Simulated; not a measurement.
# TiAu (Pmma): electronic structure

What is the electronic structure of TiAu (Pmma) at the cell found before?

Computed with an electronic-structure code (DFT LDA, scalar-relativistic, plane waves, PAW, unless a step's input says otherwise).

**What was measured.**

“Novel Itinerant Antiferromagnet TiAu”, 2014, arxiv:1409.0811 reports, for a bulk crystal of TiAu: lattice constant a 4.6221 Å at 5 K; lattice constant c 4.8855 Å at 300 K.

How close the calculation comes is told below.

**1. The starting structure**

Symmetry: Pmma, No. 51, orthorhombic system. Conventional cell: a = 4.571 Å, b = 2.816 Å, c = 4.898 Å, α = 90.00°, β = 90.00°, γ = 90.00°. Ti (site symmetry mm2) has 8 Au at 2.77 to 2.84 Å and 4 Ti at 2.82 to 2.91 Å as nearest neighbours. Au (site symmetry mm2) is surrounded by 8 Ti at 2.77 to 2.84 Å and 4 Au at 2.82 to 2.88 Å.

Coordinates:

```cif
data_structure
_symmetry_space_group_name_H-M 'Pmma'
_symmetry_Int_Tables_number 51
_cell_length_a 4.5710
_cell_length_b 2.8157
_cell_length_c 4.8976
_cell_angle_alpha 90.000
_cell_angle_beta 90.000
_cell_angle_gamma 90.000
_cell_volume 63.04
loop_
_atom_site_label
_atom_site_type_symbol
_atom_site_symmetry_multiplicity
_atom_site_Wyckoff_symbol
_atom_site_fract_x
_atom_site_fract_y
_atom_site_fract_z
_atom_site_occupancy
Ti1 Ti 2 e 0.75000 0.00000 0.81685 1
Au1 Au 2 f 0.75000 0.50000 0.32162 1
```

Starting moments: Ti 0.33, -0.33 μB.

**2. A single point with the electronic structure**

Contents of input.yaml:

```yaml
crystal:
  lattice:
    - [-4.5709895958, 0.0, 0.0]
    - [0.0, 0.0, -4.8976118934]
    - [0.0, -5.6314762336, 0.0]
  atoms:
    - { symbol: Ti, position: [-0.25, -0.8168474987, 0.0], spin: 0.33 }
    - { symbol: Ti, position: [-0.75, -0.1831525013, 0.0], spin: 0.33 }
    - { symbol: Au, position: [-0.25, -0.3216157953, -0.2500001285] }
    - { symbol: Au, position: [-0.75, -0.6783842047, -0.2500001285] }
    - { symbol: Ti, position: [-0.25, -0.8168476761, 0.5], spin: -0.33 }
    - { symbol: Ti, position: [-0.75, -0.1831523239, 0.5], spin: -0.33 }
    - { symbol: Au, position: [-0.25, -0.3216157953, 0.2500001285] }
    - { symbol: Au, position: [-0.75, -0.6783842047, 0.2500001285] }
basis:
  ecutwfc: 420
  ecutrho_ratio: 4
kpoints:
  mp_grid: { grid: [10, 8, 8] }
  band_path:
    path:
      - [[0.0, 0.0, 0.0], [-0.5, 0.0, 0.0], [-0.5, 0.0, -1.0], [0.0, 0.0, -1.0], [0.0, 0.0, 0.0], [0.0, -0.5, 0.0], [-0.5, -0.5, 0.0], [-0.5, -0.5, -1.0], [0.0, -0.5, -1.0], [0.0, -0.5, 0.0]]
      - [[-0.5, 0.0, 0.0], [-0.5, -0.5, 0.0]]
      - [[0.0, 0.0, -1.0], [0.0, -0.5, -1.0]]
      - [[-0.5, 0.0, -1.0], [-0.5, -0.5, -1.0]]
    npoints: 14
hamiltonian:
  xc: lda
scf:
  occupations: { method: gaussian, width: 0.05 }
  lower_state_search: "off"
  n_extra_bands: 41
output:
  forces: true
  stress: true
  eigenvalues: true
  populations: true
  dos: { projected: true, de: 0.02, nscf_kmesh: { grid: [15, 12, 12] } }
  bader: true
magnetization:
  spin_polarized: true
checkpoint:
  read: start.run
  write: ck
  compress: false
  write_wavefunctions: false
  write_every: 100000
```

It reads its starting density from start.run, saved by an earlier run on this cell.

On the command line:

```bash
$ dft run input.yaml --threads 4 --pin off --max-ram 10240MiB --backend cpu --events-out ev --progress --plain --runs-dir out
```

What it wrote:

```text
Warning: checkpoint.read: spin seed differs: saved 1599a99d1d7a…, current 040b7dd212db…; the loaded state replaces the seed-built initial guess (but the starting_ns of a DFT+U solve that opens without the state's occupation matrices), so the run may converge into the producing seed's basin, or, where the symmetry group that follows from this deck's starting moments and starting_ns does not hold the saved magnetisation, lose that magnetisation at its first build. Where atoms have moved since the state was saved, this difference can also decide whether moments are moved with them. A self-consistent run of this deck without the state starts from its starting moments and, under a DFT+U term, its starting_ns
Warning: RAYON_NUM_THREADS=4 ignored (pool sized by the plan → 4); use --threads N
scf.n_extra_bands = 41 over 62 filled bands (N_el = 124.0): the run solves 103 bands
Engine: dft, aarch64-unknown-linux-gnu
Pseudopotentials: kind: paw
Pseudopotential: Ti, paw, valence charge 12, recommended cutoff 420 eV (normal), Ti.paw
Pseudopotential: Au, paw, valence charge 19, recommended cutoff 420 eV (normal), Au.paw
Functional definition: SPW92
  exchange = slater_x
  correlation = pw_c
Crystal: 8 atoms, lattice volume = 126.071 Å³
Basis set: ecut = 420 eV, 2477 PW (Γ)
Bands: 103, of which v1, the nominal top of the filled ones, is band 62 counted from 1 (61 counted from 0)
Symmetry: 8 space group operations
Space group: Pmma (ITA 51), of the structure as read, at distance tolerance 5.0e-5 Å
Magnetic group: BNS 51.299 (UNI 397), of the structure as read, at distance tolerance 5.0e-5 Å
k-points: 150 of 640
Non-local potential: Ti, projectors of the file, l = 0: 3, l = 1: 2, l = 2: 3, l = 3: 1
Non-local potential: Au, projectors of the file, l = 0: 3, l = 1: 2, l = 2: 2, l = 3: 1
PAW form: soft (Blöchl's): semilocal exchange-correlation on the pseudo side does not see the compensation charge
PAW frozen core: Ti, regenerated for the run's functional, and the local potential with it (the file was generated under x = pbe(κ = 0.804, μ = 0.2195149727645171), c = pbe(β = 0.06672455060314922))
PAW frozen core: Au, regenerated for the run's functional, and the local potential with it (the file was generated under x = pbe(κ = 0.804, μ = 0.2195149727645171), c = pbe(β = 0.06672455060314922))
PAW one-centre angular grid: Ti, 590 points (default); XC on 64 Gauss nodes
PAW one-centre angular grid: Au, 590 points (default); XC on 64 Gauss nodes
Initial density: read from a saved state, or passed on in memory by an earlier SCF of this step, an earlier step, the calling program or the single point that the run made first
Stability of the state it starts from, as read at its close in the collinear treatment: not read negative (Ritz values of 1 − χ₀K, real part plus size of imaginary part, from 1.0 to 1.1, by its mixing steps under the symmetry group of the SCF that read it); its run was given moments
Starting moments: Σ|m| = 1.32 μB on 4 of 8 sites; this step starts from the density that it was given
Initial wavefunctions: pseudopotential atomic-orbital guess
Functional: x = slater, c = lda
the translation (0, 0, 0.5) carries every atom to within crystal.symmetry.tolerance of an atom of its element with the starting moment reversed, but both spin channels are solved: the run starts from a saved state that isn't shown to keep it, or this solve from the single point that its walk made first
iter 1 solved again at ethr=2.19e-9 eV; its pass at ethr=3.10e-3 eV (dr2=2.71e-6 eV) is discarded
SCF iter   1: F=—  HF=-61264.721798 eV  |F-HF|=—  |Δ(HF+E_count)|=         —  Δρ=4.06e-8 (↑3.07e-8 ↓4.06e-8)  dr2=7.10e-12  dr2_m=5.01e-13  M=0.000 μB ∫|m|=1.520 μB  β_m=0.30  ethr=2.19e-9  ⟨swp⟩=6.1  Hψ=221749  notcnv=0  defer=20
eigensolver tolerance schedule: the retry pair's looser diagonalisation over-reported the residual by 382416.64 of it (diagonalisation noise at 0.37 of the residual, at the tolerance the schedule requests for it); recorded, not acted on — ethr = c·dr2/N_el stays at c = 1.0e-1
preconditioner: auto → Kerker (q_TF=auto, 2.721 Å⁻¹)  [metal: Δε(μ)=0.002 eV  Ē_g=12.321 eV  σ=0.050 eV  W_gap=0.02  n_scr=38 (ndim 8)  ℏωp=25.6 eV  f_vac=0.000  D(μ)=7.05/eV (n_scr^D=72)]
spin=Collinear: Kerker preconditioning applied to the charge; magnetization (m = ρ↑ − ρ↓) channel mixes plain (no charge-response kernel on spin).
SCF iter   2: F=-61264.721795 eV  HF=-61264.721795 eV  |F-HF|=2.91e-11  |Δ(HF+E_count)|=   3.26e-6  Δρ=2.88e-8 (↑2.88e-8 ↓2.29e-8)  dr2=1.43e-12  dr2_m=5.00e-13  M=-0.000 μB ∫|m|=1.520 μB  ethr=1.00e-12  ⟨swp⟩=8.6  Hψ=111491  notcnv=0
SCF 1 converged in 2 iterations: F = -61264.721795 eV  dr2 = 1.43e-12
NSCF: frozen V_eff on 172 k-points
the translation (0, 0, 0.5) carries every atom to within crystal.symmetry.tolerance of an atom of its element with the starting moment reversed, but both spin channels are solved: the SCF whose density it solves on was not solved under it
NSCF: frozen V_eff on 392 k-points
the translation (0, 0, 0.5) carries every atom to within crystal.symmetry.tolerance of an atom of its element with the starting moment reversed, but both spin channels are solved: the SCF whose density it solves on was not solved under it
SCF converged after 2 iterations
Magnetization: -0.0000 μB (62.0000 up, 62.0000 down)
Absolute magnetization: 1.5232 μB (∫|ρ↑−ρ↓|, with the PAW one-centre terms)
Spin contamination: 0.4999 ħ² per cell (⟨S²⟩ above its minimum at these occupations)
Per-site moments (μB) at R_I (Å): [(0.3041970762943122, 1.1420706667702387), (0.30419707629431253, 1.142070666770239), (-1.2891442722880433e-8, 1.1420704509739905), (-1.2891442475328756e-8, 1.1420704509739905), (-0.30419705634380956, 1.1420704509739903), (-0.30419705634380934, 1.1420704509739905), (-1.2891442745009225e-8, 1.1420704509739905), (-1.2891442488263855e-8, 1.1420704509739903)]
Free energy (F): -61264.721795 eV
Harris-Foulkes:  -61264.721795 eV  (|F-HF|=2.91e-11)
Internal energy: -61264.712985 eV  (E = F + TS)
E sigma→0 (E₀):  -61264.717390 eV
Entropy (-TS):   -0.008809 eV (-1.101 meV/atom)
Fermi energy:    18.883935 eV
--- Per-component energies (eV) ---
  E_band       = -1412.518206
  E_kinetic    = 3516.590109
  E_local      = -10106.372574  (includes V_loc(G=0)·N_el)
  E_nonlocal   = 358.797525
  E_hartree    = 4281.428388
  E_xc         = -1303.729524
  E_vxc        = -1600.033954  (∫ρ·V_xc dr)
  E_paw        = -41681.946338  (= ΣΔE_a)
  E_vpaw       = -2144.361676  (= ΣTr[D̂ρ^β])
  E_aug_tail   = 0.005572  (compensation charges beyond the density's cutoff)
  E_ewald      = -16332.880816
  E_core_change = 3.394672  (= ΣΔE_core)
  E_smearing   = -0.008809  (= −TS)
  E_closure    = -0.000000  (closes the sum)
  Σ components = -61264.721795   (vs F -61264.721795, Δ=0.00e0)
--- Forces (eV/Å), atoms counted from 1 ---
  atom   1  Ti     0.00000000     0.00000000    -0.00019135
  atom   2  Ti     0.00000000     0.00000000     0.00019135
  atom   3  Au    -0.00000000    -0.00001155     0.00057898
  atom   4  Au     0.00000000    -0.00001155    -0.00057898
  atom   5  Ti     0.00000000     0.00000000    -0.00019605
  atom   6  Ti     0.00000000     0.00000000     0.00019605
  atom   7  Au    -0.00000000     0.00001155     0.00057898
  atom   8  Au     0.00000000     0.00001155    -0.00057898
  max |Σ_I F_I| component: 1.08e-19 eV/Å
--- Stress (GPa, compression-positive) ---
       -0.003411       0.000000       0.000000
        0.000000      -0.006580       0.000000
        0.000000       0.000000      -0.019612
  P = ⅓ Tr σ = -0.0099 GPa (-0.099 kbar)
--- Band table (eV; the first three rows and the last of 300) ---
  k-point 0 ↑: bands = ["-87.8101", "-87.8060", "-87.8044", "-87.8003", "-39.1657", "-39.1506", "-39.1479", "-39.1358", "-39.1185", "-39.1039", "-39.0801", "-39.0780", "-39.0658", "-39.0648", "-39.0060", "-38.9965", "-37.6791", "-37.6366", "-37.3954", "-37.3550", "-14.3988", "-14.3848", "-14.3381", "-14.2821", "-14.2560", "-14.1773", "-14.0766", "-14.0708", "-13.9510", "-13.8530", "-13.7973", "-13.7640", "9.5729", "11.6295", "11.8695", "12.1957", "12.2264", "12.2662", "12.4027", "12.4276", "12.9072", "12.9585", "13.1184", "13.4904", "14.0419", "14.1948", "14.3251", "14.3786", "14.7489", "14.7789", "14.8127", "14.9738", "15.4302", "15.6460", "15.9181", "16.9615", "17.3772", "17.3902", "17.7358", "18.3289", "18.4460", "18.4665", "18.6729", "18.6881", "18.7855", "19.1110", "19.7334", "20.5633", "20.7722", "21.1345", "21.1800", "21.4469", "21.4625", "21.5901", "21.8507", "22.0249", "22.9962", "23.1464", "23.2408", "24.3981", "25.8116", "26.4151", "26.8469", "26.9386", "27.1039", "27.3928", "27.6345", "28.4074", "28.8113", "29.8309", "30.4505", "31.6923", "32.3888", "32.5160", "32.5816", "32.7689", "32.8731", "33.4881", "33.6955", "34.1928", "34.2029", "34.6781", "35.5821"]
  k-point 1 ↑: bands = ["-87.8099", "-87.8058", "-87.8046", "-87.8005", "-39.1597", "-39.1500", "-39.1422", "-39.1364", "-39.1180", "-39.1044", "-39.0796", "-39.0775", "-39.0664", "-39.0653", "-39.0122", "-39.0024", "-37.6784", "-37.6361", "-37.3960", "-37.3555", "-14.3984", "-14.3845", "-14.3208", "-14.2658", "-14.2557", "-14.1771", "-14.0770", "-14.0712", "-13.9513", "-13.8533", "-13.8158", "-13.7814", "9.6754", "11.7493", "11.9387", "12.2313", "12.2658", "12.2827", "12.3042", "12.4833", "12.9020", "12.9297", "13.1631", "13.5365", "14.0474", "14.1035", "14.2703", "14.3116", "14.7249", "14.7344", "14.7808", "14.9227", "15.0704", "15.7019", "15.7807", "16.9994", "17.3908", "17.3990", "17.4335", "18.2534", "18.5268", "18.6775", "18.7546", "18.7834", "18.9802", "19.1114", "19.7732", "20.5690", "20.7847", "21.1435", "21.2666", "21.3283", "21.4312", "21.5422", "21.8665", "21.9459", "22.9653", "23.2087", "23.3259", "24.5045", "25.5797", "26.2925", "26.6466", "26.7759", "27.0228", "27.4424", "28.0571", "29.1584", "29.2722", "29.3630", "30.6864", "31.7301", "31.9581", "31.9649", "32.2272", "32.4017", "33.0154", "33.5163", "34.1204", "34.4316", "34.8153", "35.3339", "35.6963"]
  k-point 2 ↑: bands = ["-87.8093", "-87.8053", "-87.8052", "-87.8011", "-39.1484", "-39.1426", "-39.1380", "-39.1259", "-39.1164", "-39.1060", "-39.0780", "-39.0761", "-39.0679", "-39.0667", "-39.0297", "-39.0189", "-37.6768", "-37.6350", "-37.3975", "-37.3567", "-14.3976", "-14.3836", "-14.2726", "-14.2551", "-14.2202", "-14.1765", "-14.0779", "-14.0720", "-13.9520", "-13.8668", "-13.8539", "-13.8293", "9.9728", "12.0158", "12.0857", "12.1438", "12.3255", "12.3463", "12.3673", "12.6427", "12.8485", "12.9058", "13.2867", "13.6706", "13.8614", "13.9543", "14.1104", "14.2168", "14.3885", "14.5094", "14.6390", "14.7859", "14.8376", "15.3126", "15.8389", "16.8705", "17.1116", "17.4314", "17.5166", "18.0572", "18.6900", "18.7176", "19.0643", "19.1153", "19.2452", "19.2899", "19.8892", "20.5620", "20.8169", "20.8720", "21.0778", "21.3074", "21.4272", "21.4809", "21.8553", "22.2019", "22.9607", "23.3997", "23.4849", "24.6249", "24.8290", "25.6520", "26.1855", "27.5152", "27.5745", "27.6211", "27.9260", "29.3538", "30.2287", "30.4019", "30.8571", "31.1800", "31.1950", "31.4581", "31.8233", "32.2997", "33.4554", "33.5116", "33.8502", "34.7701", "35.7408", "35.7752", "36.0073"]
  k-point 149 ↓: bands = ["-87.8052", "-87.8052", "-87.8052", "-87.8052", "-39.1373", "-39.1373", "-39.1365", "-39.1365", "-39.0780", "-39.0780", "-39.0779", "-39.0779", "-39.0668", "-39.0668", "-39.0667", "-39.0667", "-37.6507", "-37.6507", "-37.3762", "-37.3762", "-14.4127", "-14.4127", "-14.1968", "-14.1968", "-14.1420", "-14.1420", "-14.1015", "-14.1015", "-13.9490", "-13.9490", "-13.8836", "-13.8836", "12.2270", "12.2270", "12.2297", "12.2297", "12.6560", "12.6560", "12.6958", "12.6958", "13.4762", "13.4762", "13.4925", "13.4925", "13.5038", "13.5038", "13.5056", "13.5056", "13.9752", "13.9752", "13.9901", "13.9901", "15.4903", "15.4903", "15.4946", "15.4946", "17.0574", "17.0574", "17.1037", "17.1037", "19.1686", "19.1686", "19.4499", "19.4499", "20.1610", "20.1610", "20.2332", "20.2332", "20.4486", "20.4486", "20.4536", "20.4536", "20.9459", "20.9459", "21.0602", "21.0602", "21.4984", "21.4984", "21.7445", "21.7445", "28.5616", "28.5616", "28.5695", "28.5695", "30.8947", "30.8947", "30.9758", "30.9758", "31.6718", "31.6718", "31.7224", "31.7224", "32.2408", "32.2408", "32.3244", "32.3244", "33.0375", "33.0375", "33.0865", "33.0865", "33.8584", "33.8584", "33.9721"]
--- Löwdin populations: 8 sites ---
  site symbol       q [e]    m [muB]
     0     Ti     11.9473     0.3846
     1     Ti     11.9473     0.3846
     2     Au     18.6509    -0.0000
     3     Au     18.6509    -0.0000
     4     Ti     11.9473    -0.3846
     5     Ti     11.9473    -0.3846
     6     Au     18.6509    -0.0000
     7     Au     18.6509    -0.0000
  spilling = 0.012960 (of n_electrons = 124.000000)
--- Bader charges: 8 sites ---
  site symbol  charge [e]  shift [e]    m [muB]
     0     Ti      1.1751     0.0036     0.3352
     1     Ti      1.1751     0.0036     0.3352
     2     Au     -1.1752     0.0036     0.0000
     3     Au     -1.1752     0.0036     0.0000
     4     Ti      1.1751     0.0036    -0.3352
     5     Ti      1.1751     0.0036    -0.3352
     6     Au     -1.1751     0.0036     0.0000
     7     Au     -1.1751     0.0036     0.0000
  estimated error of the sums over rays = 4.4e-4 e
```

It took 4.8 min on 4 threads of Arm Neoverse V1, shared host; peak memory 5.1 GiB.

This gives: volume 15.759 Å³/atom, pressure -0.01 GPa, no gap, moments in the atoms' spheres Ti 0.30, -0.30 μB.

Levels next to the Fermi level at the named points, in eV from the Fermi level:

```
point             filled           empty
  Γ ↑  -0.21 -0.20 -0.10  0.23 0.85 1.68
  X ↑  -0.79 -0.79 -0.79  0.01 0.01 0.33
  S ↑  -0.79 -0.79 -0.79  0.01 0.01 0.33
  Y ↑  -0.21 -0.20 -0.10  0.23 0.85 1.68
  Z ↑  -0.46 -0.45 -0.29  0.29 0.30 0.75
  U ↑  -1.11 -0.78 -0.78  0.00 0.00 0.11
  R ↑  -1.11 -0.78 -0.78  0.00 0.00 0.11
  T ↑  -0.46 -0.45 -0.29  0.29 0.30 0.75
  Γ ↓  -0.21 -0.20 -0.10  0.23 0.85 1.68
  X ↓  -0.79 -0.79 -0.79  0.01 0.01 0.33
  S ↓  -0.79 -0.79 -0.79  0.01 0.01 0.33
  Y ↓  -0.21 -0.20 -0.10  0.23 0.85 1.68
  Z ↓  -0.46 -0.45 -0.29  0.29 0.30 0.75
  U ↓  -1.11 -0.78 -0.78  0.00 0.00 0.11
  R ↓  -1.11 -0.78 -0.78  0.00 0.00 0.11
  T ↓  -0.46 -0.45 -0.29  0.29 0.30 0.75
```

Bands that cross the Fermi level on the path (counted from 0), with the number of crossings: 59 ↑: 2, 60 ↑: 12, 61 ↑: 14, 62 ↑: 16, 63 ↑: 12, 64 ↑: 6, 59 ↓: 2, 60 ↓: 12, 61 ↓: 14, 62 ↓: 16, 63 ↓: 12, 64 ↓: 6.

States per cell in windows of 1 eV (zero at the Fermi level), total and by projection:

```
from  to    up  down  Au 5d  Ti 3d  Au 6s
  -7  -6  6.19  6.19   9.85   0.88   0.98
  -6  -5  6.26  6.26  10.96   0.72   0.32
  -5  -4  6.27  6.27  10.95   0.81   0.37
  -4  -3  2.83  2.83   3.75   0.70   0.76
  -3  -2  0.82  0.82   0.40   0.49   0.32
  -2  -1  1.95  1.95   0.50   2.15   0.22
  -1   0  4.01  4.01   0.67   6.00   0.20
   0   1  4.44  4.44   0.72   7.21   0.19
   1   2  4.04  4.04   0.47   7.03   0.12
   2   3  5.38  5.38   0.52   9.24   0.22
   3   4  1.74  1.74   0.11   1.91   0.36
   4   5  1.61  1.61   0.05   1.10   0.53
   5   6  1.08  1.08   0.03   0.37   0.43
```

The projection uses the shells of the potentials' files: it has no valence p orbitals on Ti, Au, so such weight is missing from the shares.

Spin moments on the atoms, as numbers (put along z; the direction is arbitrary without spin–orbit coupling):

```
atom  x (μB)  y (μB)  z (μB)
 Ti1    0.00    0.00    0.30
 Ti2    0.00    0.00    0.30
 Ti5    0.00    0.00   -0.30
 Ti6    0.00    0.00   -0.30
```

**3. Outcome**

| quantity | value |
| --- | --- |
| pressure | -0.01 GPa |
| gap | none (metal) |
| states at the Fermi level | 7.3 per eV per cell |
| spin moments in spheres | Ti 0.30, -0.30 μB |
| Bader charges | Ti +1.18; Au -1.18 e |

In words: Only this one magnetic order is considered here. Bands cross the Fermi level, so it is a metal at this level; the largest share of the states at the Fermi level is Ti 3d (87 % of the projected weight). Ti gives up the most charge, +1.18 e by Bader's partition. Measured lattice constant a of TiAu: 4.6221 Å (5 K; “Novel Itinerant Antiferromagnet TiAu”, 2014, arxiv:1409.0811). This calculation gives 4.571 Å (-1.1 %). 2 values of this kind are on record (4.6221 to 4.6323 Å); this one was drawn at random. The calculation is for 0 K without zero-point motion. A measured lattice constant c of TiAu is 4.8855 Å (300 K; “Novel Itinerant Antiferromagnet TiAu”, 2014, arxiv:1409.0811); the calculated 4.898 Å misses it by +0.2 %. 2 values of this kind are on record (4.8855 to 4.897 Å); this one was drawn at random. Spin–orbit coupling is left out, though the cell holds Au; in elements this heavy it can shift levels and gaps by tenths of an eV.
